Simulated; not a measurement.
# BeH2: properties of a relaxed candidate, part 2 of 2

Aim: for this structure of BeH2, get the carriers' masses and see how the gap depends on the functional.

DFT PBE, scalar-relativistic, plane waves, PAW. Earlier steps stand in the parts before.

## 4. Level of theory: PBEsol

File input.yaml:

```yaml
crystal:
  lattice:
    - [4.2122992464, 0.0, 0.0]
    - [-2.1061496232, 3.6479581558, 0.0]
    - [0.0, 0.0, 4.5766625622]
  atoms:
    - { symbol: Be, position: [0.0, 0.4735639775, 0.1666666667] }
    - { symbol: Be, position: [0.5264360225, 0.5264360225, 0.5] }
    - { symbol: Be, position: [0.4735639775, 0.0, 0.8333333333] }
    - { symbol: H, position: [0.8834456881, 0.6147291982, 0.4007518556] }
    - { symbol: H, position: [0.26871649, 0.3852708018, 0.2659148111] }
    - { symbol: H, position: [0.73128351, 0.1165543119, 0.0674185223] }
    - { symbol: H, position: [0.1165543119, 0.73128351, 0.9325814777] }
    - { symbol: H, position: [0.3852708018, 0.26871649, 0.7340851889] }
    - { symbol: H, position: [0.6147291982, 0.8834456881, 0.5992481444] }
basis:
  ecutwfc: 420
kpoints:
  mp_grid: { grid: [6, 6, 6] }
  band_path:
    path:
      - [[0.0, 0.0, 0.0], [0.5, 0.0, 0.0], [0.33333333, 0.33333333, 0.0], [0.0, 0.0, 0.0], [0.0, 0.0, 0.5], [0.5, 0.0, 0.5], [0.33333333, 0.33333333, 0.5], [0.0, 0.0, 0.5]]
      - [[0.5, 0.0, 0.5], [0.5, 0.0, 0.0]]
      - [[0.33333333, 0.33333333, 0.5], [0.33333333, 0.33333333, 0.0]]
    npoints: 14
hamiltonian:
  xc: pbesol
scf:
  occupations: { method: gaussian, width: 0.02 }
  n_extra_bands: 22
output:
  forces: true
  stress: true
  eigenvalues: true
  populations: true
  dos: { projected: true, de: 0.02, nscf_kmesh: { grid: [9, 9, 9] } }
  bader: true
  write_density: true
  write_potential: true
  elf: true
  volumetric_format: npy
```

Started as:

```console
$ dft run input.yaml --threads 1 --pin off --max-ram 2560MiB --backend cpu --events-out ev --progress --plain --runs-dir out
```

What it wrote:

```text
Warning: RAYON_NUM_THREADS=1 ignored (pool sized by the plan → 1); use --threads N
scf.n_extra_bands = 22 over 6 filled bands (N_el = 12.0): the run solves 28 bands
Engine: dft, x86_64-unknown-linux-gnu
Pseudopotentials: kind: paw
Pseudopotential: Be, paw, valence charge 2, recommended cutoff 420 eV (normal), Be.paw
Pseudopotential: H, paw, valence charge 1, recommended cutoff 420 eV (normal), H.paw
Functional definition: PBEsol
  exchange = pbesol_x
  correlation = pbesol_c
Crystal: 9 atoms, lattice volume = 70.326 Å³
Basis set: ecut = 420 eV, 1377 PW (Γ), exchange–correlation on 60×60×64 points (8 copies of the dense FFT grid, shifted against one another)
Bands: 28, of which v1, the nominal top of the filled ones, is band 6 counted from 1 (5 counted from 0)
Symmetry: 6 space group operations
Space group: P3121 (ITA 152), of the structure as read, at distance tolerance 4.1e-5 Å
k-points: 34 of 216 (time reversal used)
Non-local potential: Be, projectors of the file, l = 0: 2, l = 1: 2, l = 2: 1
Non-local potential: H, projectors of the file, l = 0: 2, l = 1: 1
PAW form: soft (Blöchl's): semilocal exchange-correlation on the pseudo side does not see the compensation charge
PAW frozen core: Be, regenerated for the run's functional, and the local potential with it (the file was generated under x = pbe(κ = 0.804, μ = 0.2195149727645171), c = pbe(β = 0.06672455060314922))
PAW one-centre angular grid: Be, 110 points (default); XC on 64 Gauss nodes
PAW one-centre angular grid: H, 110 points (default); XC on 64 Gauss nodes
Initial density: superposition of atomic densities (neutral atoms: chi_scale 0, normalization atom), corrected by the library's trained network
Initial wavefunctions: pseudopotential atomic-orbital guess
Functional: x = pbesol(κ = 0.804, μ = 0.12345679012345678), c = pbesol(β = 0.046)
SCF iter   1: F=—  HF=-365.040909 eV  |F-HF|=—  |Δ(HF+E_count)|=         —  Δρ=8.14e-3  dr2=3.32e-2  ethr=1.77e-3  ⟨swp⟩=6.0  Hψ=5188  notcnv=0  defer=49
preconditioner: auto → none  [insulator: Δε(μ)=5.526 eV  Ē_g=17.417 eV  σ=0.020 eV  W_gap=1.00  n_scr=8 (ndim 8)  ℏωp=15.3 eV  f_vac=0.000  D(μ)=0.00/eV (n_scr^D=0)  ε∞_Penn≈1.8]
SCF iter   2: F=—  HF=-365.034713 eV  |F-HF|=—  |Δ(HF+E_count)|=   6.20e-3  Δρ=3.15e-3  dr2=5.15e-3  ethr=2.76e-4  ⟨swp⟩=1.0  Hψ=1224  notcnv=0  defer=337
SCF iter   3: F=—  HF=-365.034071 eV  |F-HF|=—  |Δ(HF+E_count)|=   6.42e-4  Δρ=1.81e-4  dr2=1.42e-5  ethr=4.29e-5  ⟨swp⟩=3.0  Hψ=854  notcnv=0  defer=525
SCF iter   4: F=—  HF=-365.034096 eV  |F-HF|=—  |Δ(HF+E_count)|=   2.58e-5  Δρ=1.23e-5  dr2=6.86e-8  ethr=1.19e-7  ⟨swp⟩=2.1  Hψ=609  notcnv=0  defer=525
iter 5 did not close the SCF: its close was put off for the readings that it lacked (scf_convergence_deferred on its scf_iter line)
SCF iter   5: F=-365.034097 eV  HF=-365.034097 eV  |F-HF|=1.78e-9  |Δ(HF+E_count)|=   2.00e-7  Δρ=1.26e-6  dr2=6.22e-10  ethr=5.71e-10  ⟨swp⟩=2.0  Hψ=630  notcnv=0  defer=525
SCF iter   6: F=-365.034097 eV  HF=-365.034097 eV  |F-HF|=2.73e-12  |Δ(HF+E_count)|=   2.02e-9  Δρ=1.79e-7  dr2=3.21e-11  ethr=5.18e-12  ⟨swp⟩=8.4  Hψ=5402  notcnv=0
SCF 1 converged in 6 iterations: F = -365.034097 eV  dr2 = 3.21e-11
NSCF: frozen V_eff on 129 k-points
NSCF: frozen V_eff on 88 k-points
SCF converged after 6 iterations
Free energy (F): -365.034097 eV
Harris-Foulkes:  -365.034097 eV  (|F-HF|=2.73e-12)
Internal energy: -365.034097 eV  (E = F + TS)
E sigma→0 (E₀):  -365.034097 eV
Fermi energy:    1.260375 eV
--- Per-component energies (eV) ---
  E_band       = -45.054628
  E_kinetic    = 140.669050
  E_local      = -131.245895  (includes V_loc(G=0)·N_el)
  E_nonlocal   = 23.160826
  E_hartree    = 29.447195
  E_xc         = -109.584418
  E_vxc        = -128.466204  (∫ρ·V_xc dr)
  E_paw        = -174.791765  (= ΣΔE_a)
  E_vpaw       = -8.058866  (= ΣTr[D̂ρ^β])
  E_aug_tail   = -0.007948  (compensation charges beyond the density's cutoff)
  E_ewald      = -142.709736
  E_core_change = 0.028594  (= ΣΔE_core)
  E_smearing   = -0.000000  (= −TS)
  E_closure    = -0.000000  (closes the sum)
  Σ components = -365.034097   (vs F -365.034097, Δ=0.00e0)
--- Forces (eV/Å), atoms counted from 1 ---
  atom   1  Be    -0.00997417     0.01727576    -0.00000000
  atom   2  Be    -0.00997417    -0.01727576    -0.00000000
  atom   3  Be     0.01994833     0.00000000    -0.00000000
  atom   4  H      0.02957569     0.07013056     0.05435969
  atom   5  H      0.02957569    -0.07013056    -0.05435969
  atom   6  H      0.04594700    -0.06067858     0.05435969
  atom   7  H     -0.07552270     0.00945198    -0.05435969
  atom   8  H     -0.07552270    -0.00945198     0.05435969
  atom   9  H      0.04594700     0.06067858    -0.05435969
  max |Σ_I F_I| component: 2.57e-16 eV/Å
--- Stress (GPa, compression-positive) ---
       -0.762857      -0.000000       0.000000
        0.000000      -0.762857       0.000000
        0.000000       0.000000      -0.802936
  P = ⅓ Tr σ = -0.7762 GPa (-7.762 kbar)
--- Band table (eV; the first three rows and the last of 34) ---
  k-point 0: bands = ["-8.0793", "-3.4265", "-3.4265", "-2.1472", "-2.1472", "-1.6430", "5.4303", "5.4303", "6.0819", "7.1020", "7.8413", "7.8413", "9.0653", "9.6810", "9.6810", "10.2492", "11.9611", "11.9611", "13.2741", "15.0956", "15.0956", "20.6072", "20.6072", "20.8052", "22.9500", "22.9500", "24.2773", "24.2773"]
  k-point 1: bands = ["-7.9275", "-4.6164", "-2.4265", "-2.1380", "-2.0369", "-1.6280", "5.2517", "5.7604", "6.0288", "6.8398", "7.0100", "7.6140", "8.6626", "9.7957", "10.4352", "11.4277", "11.8852", "12.4175", "13.5765", "14.6097", "16.8034", "17.5040", "20.7960", "21.2526", "22.0812", "23.1854", "23.8073", "24.0747"]
  k-point 2: bands = ["-7.4772", "-5.7676", "-2.1403", "-1.8568", "-1.7294", "-1.6204", "5.2840", "5.4068", "5.8296", "6.5452", "6.6405", "7.4799", "8.7939", "9.5526", "10.5281", "12.5314", "13.5541", "13.5602", "13.9938", "14.0221", "16.5584", "18.8080", "19.3694", "20.3082", "20.5554", "22.7662", "22.9794", "23.4132"]
  k-point 33: bands = ["-5.1091", "-4.5387", "-4.5387", "-3.4978", "-3.3296", "-3.3296", "6.1692", "6.3316", "6.3316", "6.8562", "7.7347", "7.7347", "10.6845", "11.8263", "11.8263", "13.8131", "13.8131", "14.1893", "15.5545", "15.5545", "17.3751", "17.3751", "17.7179", "18.9636", "20.5413", "20.5413", "20.6361", "22.3469"]
--- Löwdin populations: 9 sites ---
  site symbol       q [e]
     0     Be      0.5388
     1     Be      0.5388
     2     Be      0.5388
     3      H      1.6236
     4      H      1.6236
     5      H      1.6236
     6      H      1.6236
     7      H      1.6236
     8      H      1.6236
  spilling = 0.053484 (of n_electrons = 12.000000)
--- Bader charges: 9 sites ---
  site symbol  charge [e]  shift [e]
     0     Be      1.6113     0.0002
     1     Be      1.6113     0.0002
     2     Be      1.6113     0.0002
     3      H     -0.8057     0.0001
     4      H     -0.8057     0.0001
     5      H     -0.8057     0.0001
     6      H     -0.8057     0.0001
     7      H     -0.8057     0.0001
     8      H     -0.8057     0.0001
  estimated error of the sums over rays = 3.9e-4 e
```

Wall time 1.8 min (1 thread of Intel Xeon Platinum 8488C (Sapphire Rapids), shared host); peak memory 0.45 GiB.

Per atom:

```
atom  Löwdin electrons  Bader charge (e)  Bader volume (Å³)
 Be1              0.54             +1.61                2.3
 Be2              0.54             +1.61                2.3
 Be3              0.54             +1.61                2.3
  H4              1.62             -0.81               10.6
  H5              1.62             -0.81               10.6
  H6              1.62             -0.81               10.6
  H7              1.62             -0.81               10.6
  H8              1.62             -0.81               10.6
  H9              1.62             -0.81               10.6
```

The Löwdin counts miss 0.64 of the 12 electrons, which the atomic orbitals do not span, so they are no charges.

From bands.tsv, the levels nearest the gap at the path's corners, in eV from the valence-band top:

```tsv
point	band 3	band 4	band 5	band 6	band 7	band 8	band 9	band 10
Γ	-1.90	-0.62	-0.62	-0.12	6.96	6.96	7.61	8.63
M	-1.75	-1.01	-0.92	-0.62	5.58	6.17	7.83	8.22
K	-3.30	-0.78	-0.60	-0.60	6.42	6.42	6.66	8.39
Γ	-1.90	-0.62	-0.62	-0.12	6.96	6.96	7.61	8.63
A	-0.58	-0.17	-0.17	0.00	6.74	6.74	7.47	7.47
L	-3.15	-2.40	-0.85	-0.73	5.69	6.12	9.01	9.02
H	-3.01	-1.97	-1.80	-1.80	7.70	7.86	7.86	8.38
A	-0.58	-0.17	-0.17	0.00	6.74	6.74	7.47	7.47
L	-3.15	-2.40	-0.85	-0.73	5.69	6.12	9.01	9.02
M	-1.75	-1.01	-0.92	-0.62	5.58	6.17	7.83	8.22
H	-3.01	-1.97	-1.80	-1.80	7.70	7.86	7.86	8.38
K	-3.30	-0.78	-0.60	-0.60	6.42	6.42	6.66	8.39
```

Highest filled and lowest empty level along the path:

```
distance (1/Å)  highest filled (eV)  lowest empty (eV)
          0.00                -0.12               6.96
          0.25                -0.12               6.77
          0.49                -0.27               6.15
          0.74                -0.54               5.65
          0.93                -0.62               5.61
          1.07                -0.62               5.80
          1.22                -0.57               6.08
          1.36                -0.60               6.42
          1.64                -0.33               6.22
          1.93                -0.14               6.60
          2.21                -0.11               6.96
          2.45                -0.11               6.83
          2.65                -0.09               6.80
          2.84                -0.10               6.77
          3.04                 0.00               6.74
          3.29                -0.20               6.42
          3.53                -0.51               5.97
          3.78                -0.70               5.72
          3.97                -0.77               5.76
          4.11                -1.11               6.28
          4.26                -1.51               7.10
          4.40                -1.80               7.70
          4.68                -1.17               6.91
          4.97                -0.51               6.47
          5.25                -0.07               6.64
          5.44                -0.71               5.68
          5.64                -0.55               5.64
          5.83                -0.52               5.71
          6.03                -0.61               5.59
          6.18                -1.59               7.51
          6.37                -1.07               6.93
          6.57                -0.66               6.54
          6.76                -0.60               6.42
```

Counts of states by energy window (eV from the valence-band top), total and by projection:

```csv
from,to,total,Be 2s,H 1s
-7,-6,0.18,0.07,0.11
-6,-5,0.79,0.29,0.49
-5,-4,1.20,0.40,0.78
-4,-3,1.54,0.43,1.08
-3,-2,1.60,0.26,1.28
-2,-1,2.95,0.13,2.63
-1,0,3.73,0.04,3.37
0,1,0.00,0.00,0.00
1,2,0.00,0.00,0.00
2,3,0.00,0.00,0.00
3,4,0.00,0.00,0.00
4,5,0.00,0.00,0.00
5,6,0.51,0.05,0.03
6,7,3.05,0.29,0.16
7,8,2.49,0.40,0.13
8,9,2.33,0.60,0.15
9,10,2.02,0.39,0.13
```

Density in a lattice plane of the grid's cell (edges 4.21 and 4.58 Å, at 0.000 of the third edge), which holds Be.

Ten even steps from '0' (0.02 e/Å³) to '9' (0.59 e/Å³):
```
0000122333345665421000
0001123332223444311000
0001123332012333210000
0001123332112333210000
0001123332234554321000
0000122223345676431000
0000111222345799642100
0000001111235799742100
0000000001123577532100
0000000000112344321000
0000000000001122110000
0000000000000001000000
0000000000000000000000
0000000000000000000000
0000000000000111100000
0000000000011222211000
0000000000112455421000
0000000011124688642100
0000011112235799742100
0000112222346788642100
```
Columns run along the first of these edges and rows up along the second, over one cell in 22 and 20 even steps from the bottom left corner. Atoms in the plane (fractional): Be at (0.47, 0.83).

ELF in the same plane.

Values, 12 rows by 12 columns:
```
0.02 0.10 0.29 0.39 0.25 0.03 0.06 0.54 0.76 0.68 0.36 0.05
0.02 0.10 0.23 0.30 0.16 0.01 0.00 0.07 0.27 0.26 0.13 0.03
0.02 0.10 0.29 0.39 0.25 0.03 0.07 0.56 0.76 0.68 0.38 0.05
0.02 0.07 0.28 0.42 0.32 0.20 0.55 0.95 0.99 0.98 0.80 0.14
0.02 0.03 0.11 0.20 0.20 0.24 0.70 0.98 1.00 0.99 0.85 0.18
0.02 0.02 0.03 0.05 0.07 0.14 0.54 0.91 0.97 0.92 0.56 0.09
0.02 0.02 0.02 0.02 0.02 0.04 0.14 0.33 0.42 0.31 0.11 0.03
0.02 0.02 0.02 0.01 0.01 0.01 0.03 0.04 0.05 0.04 0.03 0.02
0.02 0.02 0.02 0.01 0.02 0.04 0.13 0.32 0.39 0.30 0.11 0.03
0.02 0.02 0.02 0.05 0.07 0.14 0.55 0.92 0.98 0.94 0.56 0.08
0.02 0.03 0.10 0.20 0.20 0.25 0.71 0.98 1.00 0.99 0.86 0.18
0.02 0.07 0.29 0.43 0.32 0.21 0.58 0.95 0.99 0.98 0.82 0.14
```
Columns run along the first of these edges and rows up along the second, over one cell in 12 and 12 even steps from the bottom left corner. Atoms in the plane (fractional): Be at (0.47, 0.83).

Both are smooth fields of the valence electrons: close to the nuclei they are not physical.

Outside the cores ELF peaks at 1.00 at H.

## 5. Changing settings: mp_grid.grid [5, 5, 5], scf.algorithm direct_min

File input.yaml:

```yaml
crystal:
  lattice:
    - [4.2122992464, 0.0, 0.0]
    - [-2.1061496232, 3.6479581558, 0.0]
    - [0.0, 0.0, 4.5766625622]
  atoms:
    - { symbol: Be, position: [0.0, 0.4735639775, 0.1666666667] }
    - { symbol: Be, position: [0.5264360225, 0.5264360225, 0.5] }
    - { symbol: Be, position: [0.4735639775, 0.0, 0.8333333333] }
    - { symbol: H, position: [0.8834456881, 0.6147291982, 0.4007518556] }
    - { symbol: H, position: [0.26871649, 0.3852708018, 0.2659148111] }
    - { symbol: H, position: [0.73128351, 0.1165543119, 0.0674185223] }
    - { symbol: H, position: [0.1165543119, 0.73128351, 0.9325814777] }
    - { symbol: H, position: [0.3852708018, 0.26871649, 0.7340851889] }
    - { symbol: H, position: [0.6147291982, 0.8834456881, 0.5992481444] }
basis:
  ecutwfc: 420
kpoints:
  mp_grid: { grid: [5, 5, 5] }
hamiltonian:
  xc: pbesol
scf:
  occupations: { method: gaussian, width: 0.02 }
  algorithm: direct_min
output:
  forces: true
  eigenvalues: true
  stress: true
```

Started as:

```console
$ dft run input.yaml --threads 1 --pin off --max-ram 2560MiB --backend cpu --events-out ev --progress --plain --runs-dir out
```

What it wrote (excerpt; [...] marks lines left out):

```text
Warning: RAYON_NUM_THREADS=1 ignored (pool sized by the plan → 1); use --threads N
[...]
[... 4 set-up lines as earlier in the session ...]
[...]
Crystal: 9 atoms, lattice volume = 70.326 Å³
Basis set: ecut = 420 eV, 1377 PW (Γ), exchange–correlation on 60×60×64 points (8 copies of the dense FFT grid, shifted against one another)
Bands: 15, of which v1, the nominal top of the filled ones, is band 6 counted from 1 (5 counted from 0)
[... 2 set-up lines as earlier in the session ...]
k-points: 19 of 125 (time reversal used)
[...]
Free energy (F): -365.033888 eV
[...]
E sigma→0 (E₀):  -365.033888 eV
Fermi energy:    1.255884 eV
[...]
--- Forces (eV/Å), atoms counted from 1 ---
  atom   1  Be    -0.00991380     0.01717120    -0.00000000
  atom   2  Be    -0.00991380    -0.01717120    -0.00000000
  atom   3  Be     0.01982760     0.00000000    -0.00000000
  atom   4  H      0.02946101     0.07009070     0.05434361
  atom   5  H      0.02946101    -0.07009070    -0.05434361
  atom   6  H      0.04596982    -0.06055934     0.05434361
  atom   7  H     -0.07543084     0.00953136    -0.05434361
  atom   8  H     -0.07543084    -0.00953136     0.05434361
[...]
--- Stress (GPa, compression-positive) ---
       -0.761135       0.000000       0.000000
        0.000000      -0.761135       0.000000
        0.000000       0.000000      -0.806282
  P = ⅓ Tr σ = -0.7762 GPa (-7.762 kbar)
--- Band table (eV; the first three rows and the last of 19) ---
  k-point 0: bands = ["-8.0793", "-3.4265", "-3.4265", "-2.1472", "-2.1472", "-1.6429", "5.4303", "5.4303", "6.0819", "7.1021", "7.8413", "7.8413", "9.0654", "9.6811", "9.6811"]
[...]
```

Wall time 2.7 s (1 thread of Intel Xeon Platinum 8488C (Sapphire Rapids), shared host); peak memory 0.37 GiB.

```
    run     ending  energy change  pressure (GPa)  gap (eV)  force (eV/Å)  cycles     time
 step 4  converged              0            -0.8      5.58          0.09       6  1.8 min
variant  converged   0.0 meV/atom            -0.8      5.71          0.09       4    2.7 s
```

Changing the k-point mesh and solver moves the energy by 0.0 meV/atom, and the gap on the mesh goes from 5.58 to 5.71 eV. The energy is not variational in the mesh, so the sign tells nothing. A gap read on a mesh depends on which points the mesh holds, and a coarse mesh shifts the density too.

## 6. The levels side by side

```
 level  gap (eV)  pressure (GPa)  CPU time  against the first
   PBE      5.85             0.0   1.8 min                × 1
PBEsol      5.58            -0.8   1.8 min                × 1
```

All at the geometry relaxed with the first.

## 7. Results

This closing draws on all 2 parts.

| quantity | value |
| --- | --- |
| gap over the zone | 5.85 eV, indirect |
| valence top, conduction bottom (fractional k) | (0.000, 0.000, 0.500), (0.000, 0.500, 0.000) |
| hole masses | 1.05 to 1.14 m0 along the directions sampled |
| electron masses | 0.66 to 2.33 m0 along the directions sampled |
| gap (PBEsol) | 5.58 eV, indirect on the path |
| Bader charges (PBEsol) | Be +1.61, H -0.81 e |

**Reading.** The curvatures give 0.66 to 2.33 m0 for electrons and 1.05 to 1.14 m0 for holes. These cover the sampled directions only. The gap runs from 5.58 eV with PBEsol to 5.85 eV with PBE. At this fixed cell PBEsol gives -0.8 GPa, so it would relax to a smaller volume.
